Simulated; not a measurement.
**CH₄FOSeSi radical: a spread of methods and bases**

How do the results and run time of CH₄FOSeSi radical respond when the settings are drawn wide?

The runs use an electronic-structure code, Gaussian basis; the settings change from run to run.

1 further run of the same task is left out (it didn't finish).

## 1. The geometry

An earlier PBE0-D4 in a triple-zeta def2 set relaxation fixed the geometry.

9 atoms, charge 0, spin multiplicity 2.

Atoms are counted from 1 here; the program's logs count them from 0.

Bond lengths: C1–O2 1.412 Å, C1–H6 1.095 Å, C1–H7 1.090 Å, C1–H8 1.094 Å, O2–Si3 1.629 Å, Si3–F4 1.594 Å, Si3–Se5 2.300 Å, Se5–H9 1.468 Å. Angles: O2–C1–H6 111.1°, O2–C1–H7 107.7°, O2–C1–H8 111.1°, H6–C1–H7 108.9°, H6–C1–H8 109.2°, H7–C1–H8 108.7°, C1–O2–Si3 126.4°, O2–Si3–F4 103.8°, O2–Si3–Se5 113.9°, F4–Si3–Se5 106.0°, Si3–Se5–H9 90.9°.

## 2. B3LYP5/x2c-TZVPPall

Options: charge +1, multiplicity 1, atoms shaken by 0.08 Å, the search for lower states set to full.

in.yaml

```yaml
crystal:
  periodic: [false, false, false]
  atoms:
    - {symbol: C, position_ang: [1.110226, 0.136869, 0.852945]}
    - {symbol: O, position_ang: [0.434483, -1.120810, 0.240634]}
    - {symbol: Si, position_ang: [-0.937544, -0.814577, -0.445826]}
    - {symbol: F, position_ang: [-1.075476, -2.244442, -1.252734]}
    - {symbol: Se, position_ang: [-1.208157, 0.892598, -1.820515]}
    - {symbol: H, position_ang: [1.138518, 1.013564, 0.251406]}
    - {symbol: H, position_ang: [2.125187, -0.199689, 1.036534]}
    - {symbol: H, position_ang: [0.678359, 0.421190, 2.060889]}
    - {symbol: H, position_ang: [-1.915446, 1.813041, -0.693010]}
basis:
  gaussian: {orbitals: x2c-TZVPPall}
total_charge: 1
hamiltonian: {xc: {name: B3LYP5}}
scf: {lower_state_search: full}
output: {forces: true}
```

The run is started by

```
$ dft run in.yaml --threads 2 --pin off --events-out ev --progress --plain --max-ram 32768MiB --backend cpu
```

Log:

```text
Functional definition: B3LYP5
  name "B3LYP5"
  cite "Stephens, Devlin, Chabalowski & Frisch, J. Phys. Chem. 98, 11623 (1994) doi:10.1021/j100096a001"
  cite "Becke, Phys. Rev. A 38, 3098 (1988) doi:10.1103/PhysRevA.38.3098"
  cite "Lee, Yang & Parr, Phys. Rev. B 37, 785 (1988) doi:10.1103/PhysRevB.37.785"
  cite "Vosko, Wilk & Nusair, Can. J. Phys. 58, 1200 (1980) doi:10.1139/p80-159"
  parameter a0 = 0.2
  parameter ax = 0.72
  parameter ac = 0.81
  exchange = (1 - a0 - ax)*slater_x + ax*b88_x + a0*exact_x
  correlation = (1 - ac)*vwn5_c + ac*lyp_c
1436 factors; their error is unknown
mean field evaluation 1: about -79858.1605 eV, gradient 9.8e1 eV
mean field evaluation 2: about -79684.3790 eV, gradient 2.4e2 eV
mean field evaluation 4: about -79873.2415 eV, gradient 2.6e1 eV
mean field evaluation 8: about -79874.6442 eV, gradient 2.5e-1 eV
mean field evaluation 16: about -79874.8804 eV, gradient 2.2e-3 eV
mean field -79874.88039041 eV, -2935.3477132090 hartree, gradient 8.2e-6 eV, S^2 0.000000; 0 other end points of the search recorded, 0 dependent functions left out
the calculation of the forces begins
reference -79874.88063999 eV, -2935.3477223809 hartree; 37, 37 occupied and 202, 202 virtual orbitals, 1436 factors
Total energy: -79874.88063999 eV, -2935.3477223809 hartree
Relativity: scalar
Atom 0 at     1.110226     0.136869     0.852945 Å, force    -0.230753    -1.251875     4.592140 eV/Å
Atom 1 at     0.434483    -1.120810     0.240634 Å, force     1.062464     2.981305     2.420255 eV/Å
Atom 2 at    -0.937544    -0.814577    -0.445826 Å, force     0.497177    -3.398200    -3.517929 eV/Å
Atom 3 at    -1.075476    -2.244442    -1.252734 Å, force    -0.946157     2.100041     1.200280 eV/Å
Atom 4 at    -1.208157     0.892598    -1.820515 Å, force    -1.688922     1.455803     1.608882 eV/Å
Atom 5 at     1.138518     1.013564     0.251406 Å, force    -0.557280     0.340764    -0.850895 eV/Å
Atom 6 at     2.125187    -0.199689     1.036534 Å, force    -0.016452    -0.100090    -0.129805 eV/Å
Atom 7 at     0.678359     0.421190     2.060889 Å, force     0.887571    -1.050484    -3.887375 eV/Å
Atom 8 at    -1.915446     1.813041    -0.693010 Å, force     0.992351    -1.077263    -1.435553 eV/Å
Dipole moment:    -0.035442     0.632541     0.710887 e Å
```

Run time: 15 s. Hardware: 2 threads, shared host; peak memory 0.76 GiB.

Largest force 4.916 eV/Å.

## 3. wB97/cc-pVTZ-DK

Set apart from the defaults: a point charge of -1.00 e beside it.

in.yaml

```yaml
crystal:
  periodic: [false, false, false]
  atoms:
    - {symbol: C, position_ang: [1.101929, 0.124068, 0.908394]}
    - {symbol: O, position_ang: [0.441061, -0.931789, 0.242863]}
    - {symbol: Si, position_ang: [-1.039601, -0.870565, -0.433786]}
    - {symbol: F, position_ang: [-1.099459, -2.185021, -1.334257]}
    - {symbol: Se, position_ang: [-1.332555, 0.899401, -1.873432]}
    - {symbol: H, position_ang: [1.086495, 1.039398, 0.308425]}
    - {symbol: H, position_ang: [2.137464, -0.179239, 1.064756]}
    - {symbol: H, position_ang: [0.644289, 0.324376, 1.881540]}
    - {symbol: H, position_ang: [-1.851123, 1.733172, -0.781503]}
basis:
  gaussian: {orbitals: cc-pVTZ-DK, point_charges: [{charge: -1.00, position_ang: [5.467, 0.066, -0.559]}]}
magnetization: {spin_polarized: true, initial_magnetization: 1}
hamiltonian: {xc: {name: wB97}}
```

Launched as before.

Log:

```text
Functional definition: wB97
  name "wB97"
  cite "Chai & Head-Gordon, J. Chem. Phys. 128, 084106 (2008) doi:10.1063/1.2834918"
  cite "Becke, J. Chem. Phys. 107, 8554 (1997) doi:10.1063/1.475007"
  parameter omega = 0.4/bohr
  parameter cx1 = 1.13116
  parameter cx2 = -2.74915
  parameter cx3 = 12.0900
  parameter cx4 = -5.71642
  parameter css1 = -2.55352
  parameter css2 = 11.8926
  parameter css3 = -26.9452
  parameter css4 = 17.0927
  parameter cos1 = 3.99051
  parameter cos2 = -17.0066
  parameter cos3 = 1.07292
  parameter cos4 = 8.88211
  # The coefficients of nought are those of the uniform gas.
  exchange = spin_sum(e_x_unif_sr(omega)*poly(b97_u_x, 1, cx1, cx2, cx3, cx4)) + exact_x_lr(omega)
  correlation = spin_sum(e_c_pw_same_spin*poly(b97_u_same, 1, css1, css2, css3, css4))
      + integral(e_c_pw_opposite_spin*poly(b97_u_opposite, 1, cos1, cos2, cos3, cos4))
1363 factors; their error is unknown
399 factors; integrals over basis functions are off by at most 1.9e-5 eV
mean field evaluation 1: about -79890.0028 eV, gradient 3.6e1 eV
mean field evaluation 2: about -79889.3689 eV, gradient 4.2e1 eV
mean field evaluation 4: about -79894.4930 eV, gradient 1.7e0 eV
mean field evaluation 8: about -79894.5119 eV, gradient 9.4e-2 eV
mean field evaluation 16: about -79894.4529 eV, gradient 3.6e-3 eV
mean field -79894.45290371 eV, -2936.0669898062 hartree, gradient 7.0e-5 eV, S^2 0.755686; 0 other end points of the search recorded, 0 dependent functions left out
reference -79894.45289457 eV, -2936.0669894702 hartree; 38, 37 occupied and 185, 186 virtual orbitals, 1363 factors
Total energy: -79894.45289457 eV, -2936.0669894702 hartree
Relativity: scalar
```

Run time: 28 s. Hardware: 2 threads, shared host; peak memory 0.68 GiB.

⟨S²⟩ 0.756.

## 4. r2SCANh/cc-pVDZ

Options: a point charge of 1.00 e beside it, D4 dispersion, high accuracy.

Changes to in.yaml since step 3:

```diff
@@ -13,4 +13,6 @@
 basis:
-  gaussian: {orbitals: cc-pVTZ-DK, point_charges: [{charge: -1.00, position_ang: [5.467, 0.066, -0.559]}]}
+  gaussian: {orbitals: cc-pVDZ, point_charges: [{charge: 1.00, position_ang: [5.489, 0.297, -0.061]}]}
 magnetization: {spin_polarized: true, initial_magnetization: 1}
-hamiltonian: {xc: {name: wB97}}
+hamiltonian: {xc: {name: r2SCANh}, dispersion: d4}
+accuracy: high
+output: {forces: true}
```

Launched as before.

Log:

```text
Functional definition: r2SCANh
  name "r2SCANh"
  cite "Bursch, Neugebauer, Ehlert & Grimme, J. Chem. Phys. 156, 134105 (2022) doi:10.1063/5.0086040"
  cite "Furness, Kaplan, Ning, Perdew & Sun, J. Phys. Chem. Lett. 11, 8208 (2020) doi:10.1021/acs.jpclett.0c02405"
  cite "Furness, Kaplan, Ning, Perdew & Sun, J. Phys. Chem. Lett. 11, 9248 (2020) doi:10.1021/acs.jpclett.0c03077"
  parent r2scan
  parameter a = 0.1
  parameter k0 = 0.174
  parameter k1 = 0.065
  parameter a1 = 4.9479
  exchange = (1 - a)*r2scan_x(k0 = k0, k1 = k1, a1 = a1) + a*exact_x
  correlation = r2scan_c
2430 factors; integrals over basis functions are off by at most 4.6e-9 eV
mean field evaluation 1: about -79084.7869 eV, gradient 3.7e1 eV
mean field evaluation 2: about -79071.9575 eV, gradient 6.8e1 eV
mean field evaluation 4: about -79090.0215 eV, gradient 3.7e0 eV
mean field evaluation 8: about -79090.1608 eV, gradient 1.1e-1 eV
mean field evaluation 16: about -79090.1609 eV, gradient 2.8e-4 eV
mean field -79090.16086480 eV, -2906.5098025450 hartree, gradient 2.9e-8 eV, S^2 0.753942; 0 other end points of the search recorded, 0 dependent functions left out
the calculation of the forces begins
reference -79090.16086680 eV, -2906.5098026186 hartree; 38, 37 occupied and 69, 70 virtual orbitals, 2430 factors
Total energy: -79090.21872365 eV, -2906.5119288184 hartree
Atom 0 at     1.101929     0.124068     0.908394 Å, force    -0.432072    -0.222889    -0.206853 eV/Å
Atom 1 at     0.441061    -0.931789     0.242863 Å, force     1.733119    -0.052422     0.643706 eV/Å
Atom 2 at    -1.039601    -0.870565    -0.433786 Å, force    -1.676090     1.319036     0.317945 eV/Å
Atom 3 at    -1.099459    -2.185021    -1.334257 Å, force     0.045034    -1.354071    -0.901369 eV/Å
Atom 4 at    -1.332555     0.899401    -1.873432 Å, force     0.068365     0.067929    -0.094711 eV/Å
Atom 5 at     1.086495     1.039398     0.308425 Å, force    -0.035514     0.284937    -0.144405 eV/Å
Atom 6 at     2.137464    -0.179239     1.064756 Å, force     0.349278    -0.134350     0.140957 eV/Å
Atom 7 at     0.644289     0.324376     1.881540 Å, force    -0.017855     0.071746     0.237475 eV/Å
Atom 8 at    -1.851123     1.733172    -0.781503 Å, force    -0.027913     0.046179     0.035834 eV/Å
Dipole moment:    -0.135982     0.415679     0.397242 e Å
```

It took 36 s on 2 threads, shared host; peak memory 0.98 GiB.

Largest force 2.156 eV/Å, dipole 2.84 D, ⟨S²⟩ 0.754.

## 5. RPA/def2-SVPD

Set apart from the defaults: a point charge of 0.50 e beside it.

Changes to in.yaml since step 4:

```diff
@@ -13,6 +13,5 @@
 basis:
-  gaussian: {orbitals: cc-pVDZ, point_charges: [{charge: 1.00, position_ang: [5.489, 0.297, -0.061]}]}
+  gaussian: {orbitals: def2-SVPD, point_charges: [{charge: 0.50, position_ang: [6.626, -0.567, 0.766]}]}
 magnetization: {spin_polarized: true, initial_magnetization: 1}
-hamiltonian: {xc: {name: r2SCANh}, dispersion: d4}
-accuracy: high
-output: {forces: true}
+hamiltonian: {xc: {name: r2SCAN}}
+correlation: {method: rpa}
```

The command is unchanged.

Log:

```text
Functional definition: r2SCAN
  name "r2SCAN"
  cite "Furness, Kaplan, Ning, Perdew & Sun, J. Phys. Chem. Lett. 11, 8208 (2020) doi:10.1021/acs.jpclett.0c02405"
  cite "Furness, Kaplan, Ning, Perdew & Sun, J. Phys. Chem. Lett. 11, 9248 (2020) doi:10.1021/acs.jpclett.0c03077"
  parent r2scan
  parameter k0 = 0.174
  parameter k1 = 0.065
  parameter a1 = 4.9479
  exchange = r2scan_x(k0 = k0, k1 = k1, a1 = a1)
  correlation = r2scan_c
1582 factors; integrals over basis functions are off by at most 1.0e-3 eV
mean field evaluation 1: about -79070.1022 eV, gradient 4.3e1 eV
mean field evaluation 2: about -79070.1034 eV, gradient 4.3e1 eV
mean field evaluation 4: about -79075.9600 eV, gradient 1.7e1 eV
mean field evaluation 8: about -79077.2145 eV, gradient 1.5e-1 eV
mean field evaluation 16: about -79077.2130 eV, gradient 3.6e-4 eV
mean field evaluation 32: about -79055.4545 eV, gradient 2.9e1 eV
mean field -79077.21299708 eV, -2906.0339771824 hartree, gradient 3.3e-6 eV, S^2 0.753860; 0 other end points of the search recorded, 0 dependent functions left out
17 core orbitals not correlated: weight in the atoms' cores, before any rotation towards them, 1.000 or more for the frozen orbitals, at most 0.000 for the correlated occupied ones
reference -78988.64069671 eV, -2902.7790051803 hartree; 21, 20 occupied and 125, 126 virtual orbitals, 1582 factors
Total energy: -79023.08914318 eV, -2904.0449622381 hartree
```

It took 24 s on 2 threads, shared host; peak memory 0.66 GiB.

⟨S²⟩ 0.754.

## 6. HSE06/def2-SVP

Options: density fitting with def2-universal-jkfit, D4 dispersion, high accuracy, the search for lower states set to full.

Changes to in.yaml since step 5:

```diff
@@ -13,5 +13,7 @@
 basis:
-  gaussian: {orbitals: def2-SVPD, point_charges: [{charge: 0.50, position_ang: [6.626, -0.567, 0.766]}]}
+  gaussian: {orbitals: def2-SVP, fitting: {mean_field: def2-universal-jkfit}}
 magnetization: {spin_polarized: true, initial_magnetization: 1}
-hamiltonian: {xc: {name: r2SCAN}}
-correlation: {method: rpa}
+hamiltonian: {xc: {name: HSE06}, dispersion: d4}
+accuracy: high
+scf: {lower_state_search: full}
+output: {forces: true}
```

Launched as before.

Log:

```text
Functional definition: HSE06
  name "HSE06"
  cite "Heyd, Scuseria & Ernzerhof, J. Chem. Phys. 118, 8207 (2003) doi:10.1063/1.1564060"
  cite "Krukau, Vydrov, Izmaylov & Scuseria, J. Chem. Phys. 125, 224106 (2006) doi:10.1063/1.2404663"
  cite "Heyd & Scuseria, J. Chem. Phys. 120, 7274 (2004) doi:10.1063/1.1668634"
  cite "Ernzerhof & Perdew, J. Chem. Phys. 109, 3313 (1998) doi:10.1063/1.476928"
  cite "Perdew, Burke & Ernzerhof, Phys. Rev. Lett. 77, 3865 (1996) doi:10.1103/PhysRevLett.77.3865"
  parent pbe
  parameter a = 0.25
  parameter omega = 0.11/bohr
  # The whole range is PBE's own exchange, as in plane waves. The composition of these papers is wPBEh.
  exchange = pbe_x - a*pbe_x_sr(omega) + a*exact_x_sr(omega)
  correlation = pbe_c
695 factors; integrals over basis functions are off by at most 3.1e-1 eV
695 factors; integrals over basis functions are off by at most 2.7e-10 eV
mean field evaluation 1: about -79057.6853 eV, gradient 3.6e1 eV
mean field evaluation 2: about -79057.6833 eV, gradient 3.6e1 eV
mean field evaluation 4: about -79062.2592 eV, gradient 1.1e1 eV
mean field evaluation 8: about -79062.7153 eV, gradient 6.4e-2 eV
mean field evaluation 16: about -79062.7155 eV, gradient 1.9e-4 eV
mean field evaluation 32: about -79000.2614 eV, gradient 1.7e2 eV
mean field evaluation 64: about -79062.5159 eV, gradient 6.1e0 eV
mean field evaluation 96: about -79062.7150 eV, gradient 2.8e-1 eV
mean field -79062.71548786 eV, -2905.5012035457 hartree, gradient 2.0e-8 eV, S^2 0.752974; 3 other end points of the search recorded, 0 dependent functions left out
the calculation of the forces begins
reference -79062.71549134 eV, -2905.5012036735 hartree; 38, 37 occupied and 74, 75 virtual orbitals, 695 factors
Total energy: -79062.89544010 eV, -2905.5078166684 hartree
Atom 0 at     1.101929     0.124068     0.908394 Å, force    -0.222677    -0.465906    -0.266787 eV/Å
Atom 1 at     0.441061    -0.931789     0.242863 Å, force     0.712877     0.198651     0.396858 eV/Å
Atom 2 at    -1.039601    -0.870565    -0.433786 Å, force    -0.643132     0.674596     0.262392 eV/Å
Atom 3 at    -1.099459    -2.185021    -1.334257 Å, force    -0.054691    -0.810930    -0.557056 eV/Å
Atom 4 at    -1.332555     0.899401    -1.873432 Å, force     0.023604     0.034355    -0.082233 eV/Å
Atom 5 at     1.086495     1.039398     0.308425 Å, force     0.012780     0.273834    -0.146520 eV/Å
Atom 6 at     2.137464    -0.179239     1.064756 Å, force     0.300316    -0.039715     0.071264 eV/Å
Atom 7 at     0.644289     0.324376     1.881540 Å, force    -0.100206     0.081917     0.284153 eV/Å
Atom 8 at    -1.851123     1.733172    -0.781503 Å, force    -0.028872     0.053197     0.037928 eV/Å
Dipole moment:     0.092217     0.427569     0.436755 e Å
```

Run time: 32 s. Hardware: 2 threads, shared host; peak memory 0.59 GiB.

Largest force 0.985 eV/Å, dipole 2.97 D, ⟨S²⟩ 0.753.

## 7. RPBE/aug-cc-pVDZ

This run has D4 dispersion.

Changes to in.yaml since step 6:

```diff
@@ -13,7 +13,5 @@
 basis:
-  gaussian: {orbitals: def2-SVP, fitting: {mean_field: def2-universal-jkfit}}
+  gaussian: {orbitals: aug-cc-pVDZ}
 magnetization: {spin_polarized: true, initial_magnetization: 1}
-hamiltonian: {xc: {name: HSE06}, dispersion: d4}
-accuracy: high
-scf: {lower_state_search: full}
+hamiltonian: {xc: {name: RPBE}, dispersion: d4}
 output: {forces: true}
```

Same command.

Log:

```text
Functional definition: RPBE
  name "RPBE"
  cite "Hammer, Hansen & Nørskov, Phys. Rev. B 59, 7413 (1999) doi:10.1103/PhysRevB.59.7413"
  cite "Perdew, Burke & Ernzerhof, Phys. Rev. Lett. 77, 3865 (1996) doi:10.1103/PhysRevLett.77.3865"
  parameter kappa = 0.804
  parameter beta = 0.06672455060314922
  exchange = rpbe_x(kappa = kappa, mu = beta*pi^2/3)
  correlation = pbe_c(beta = beta)
1613 factors; their error is unknown
mean field evaluation 1: about -79080.2642 eV, gradient 4.9e1 eV
mean field evaluation 2: about -78996.5765 eV, gradient 1.3e2 eV
mean field evaluation 4: about -79089.5743 eV, gradient 1.4e1 eV
mean field evaluation 8: about -79090.2224 eV, gradient 1.1e-1 eV
mean field evaluation 16: about -79090.1565 eV, gradient 9.2e-4 eV
mean field -79090.15645065 eV, -2906.5096403280 hartree, gradient 3.0e-5 eV, S^2 0.752549; 0 other end points of the search recorded, 0 dependent functions left out
the calculation of the forces begins
reference -79090.15652865 eV, -2906.5096431943 hartree; 38, 37 occupied and 130, 131 virtual orbitals, 1613 factors
Total energy: -79090.91435317 eV, -2906.5374927319 hartree
Atom 0 at     1.101929     0.124068     0.908394 Å, force     0.137859     0.322672     0.152192 eV/Å
Atom 1 at     0.441061    -0.931789     0.242863 Å, force     1.587982    -0.797889     0.439958 eV/Å
Atom 2 at    -1.039601    -0.870565    -0.433786 Å, force    -1.899049     1.716963     0.898410 eV/Å
Atom 3 at    -1.099459    -2.185021    -1.334257 Å, force    -0.033871    -2.015624    -1.386351 eV/Å
Atom 4 at    -1.332555     0.899401    -1.873432 Å, force     0.094458     0.183451    -0.685899 eV/Å
Atom 5 at     1.086495     1.039398     0.308425 Å, force    -0.006838     0.401106    -0.251561 eV/Å
Atom 6 at     2.137464    -0.179239     1.064756 Å, force     0.457744    -0.140876     0.075999 eV/Å
Atom 7 at     0.644289     0.324376     1.881540 Å, force    -0.196777     0.095228     0.430860 eV/Å
Atom 8 at    -1.851123     1.733172    -0.781503 Å, force    -0.141509     0.234969     0.326393 eV/Å
Dipole moment:     0.137186     0.388555     0.352319 e Å
```

Wall time 9 s (2 threads, shared host).

Largest force 2.713 eV/Å, dipole 2.60 D, ⟨S²⟩ 0.753.

## 8. B3LYP5/def2-SVPD

This run has multiplicity 4, restricted open-shell orbitals.

Changes to in.yaml since step 7:

```diff
@@ -13,5 +13,5 @@
 basis:
-  gaussian: {orbitals: aug-cc-pVDZ}
-magnetization: {spin_polarized: true, initial_magnetization: 1}
-hamiltonian: {xc: {name: RPBE}, dispersion: d4}
+  gaussian: {orbitals: def2-SVPD}
+magnetization: {spin_polarized: false, initial_magnetization: 3}
+hamiltonian: {xc: {name: B3LYP5}}
 output: {forces: true}
```

Launched as before.

Log:

```text
Functional definition: B3LYP5
  name "B3LYP5"
  cite "Stephens, Devlin, Chabalowski & Frisch, J. Phys. Chem. 98, 11623 (1994) doi:10.1021/j100096a001"
  cite "Becke, Phys. Rev. A 38, 3098 (1988) doi:10.1103/PhysRevA.38.3098"
  cite "Lee, Yang & Parr, Phys. Rev. B 37, 785 (1988) doi:10.1103/PhysRevB.37.785"
  cite "Vosko, Wilk & Nusair, Can. J. Phys. 58, 1200 (1980) doi:10.1139/p80-159"
  parameter a0 = 0.2
  parameter ax = 0.72
  parameter ac = 0.81
  exchange = (1 - a0 - ax)*slater_x + ax*b88_x + a0*exact_x
  correlation = (1 - ac)*vwn5_c + ac*lyp_c
1582 factors; integrals over basis functions are off by at most 1.0e-3 eV
mean field evaluation 1: about -79057.0284 eV, gradient 7.0e1 eV
mean field evaluation 2: about -79057.0544 eV, gradient 7.0e1 eV
mean field evaluation 4: about -79065.1544 eV, gradient 4.0e1 eV
mean field evaluation 8: about -79069.1674 eV, gradient 1.3e0 eV
mean field evaluation 16: about -79069.1762 eV, gradient 3.4e-3 eV
mean field evaluation 32: about -79069.0189 eV, gradient 1.1e0 eV
mean field evaluation 64: about -79049.9064 eV, gradient 3.8e1 eV
mean field -79069.17620224 eV, -2905.7386304196 hartree, gradient 2.1e-5 eV, S^2 3.750000; 5 other end points of the search recorded, 0 dependent functions left out
the calculation of the forces begins
reference -79069.17648069 eV, -2905.7386406528 hartree; 39, 36 occupied and 124, 127 virtual orbitals, 1582 factors
Total energy: -79069.17648069 eV, -2905.7386406528 hartree
Atom 0 at     1.101929     0.124068     0.908394 Å, force     0.237257     0.146407     0.220729 eV/Å
Atom 1 at     0.441061    -0.931789     0.242863 Å, force     0.521807     0.065394    -0.035795 eV/Å
Atom 2 at    -1.039601    -0.870565    -0.433786 Å, force    -0.745517    -0.115679     1.003342 eV/Å
Atom 3 at    -1.099459    -2.185021    -1.334257 Å, force    -0.234198    -1.158550    -0.721004 eV/Å
Atom 4 at    -1.332555     0.899401    -1.873432 Å, force     1.946594    -2.079778    -4.567591 eV/Å
Atom 5 at     1.086495     1.039398     0.308425 Å, force     0.052028     0.213345    -0.049563 eV/Å
Atom 6 at     2.137464    -0.179239     1.064756 Å, force     0.249207    -0.050942     0.019154 eV/Å
Atom 7 at     0.644289     0.324376     1.881540 Å, force    -0.115454     0.060429     0.194453 eV/Å
Atom 8 at    -1.851123     1.733172    -0.781503 Å, force    -1.911724     2.919375     3.936275 eV/Å
Dipole moment:     0.232593     0.242887     0.265047 e Å
```

Run time: 32 s. Hardware: 2 threads, shared host; peak memory 0.71 GiB.

Largest force 5.383 eV/Å, dipole 2.06 D.

[end of part 1 of 2]
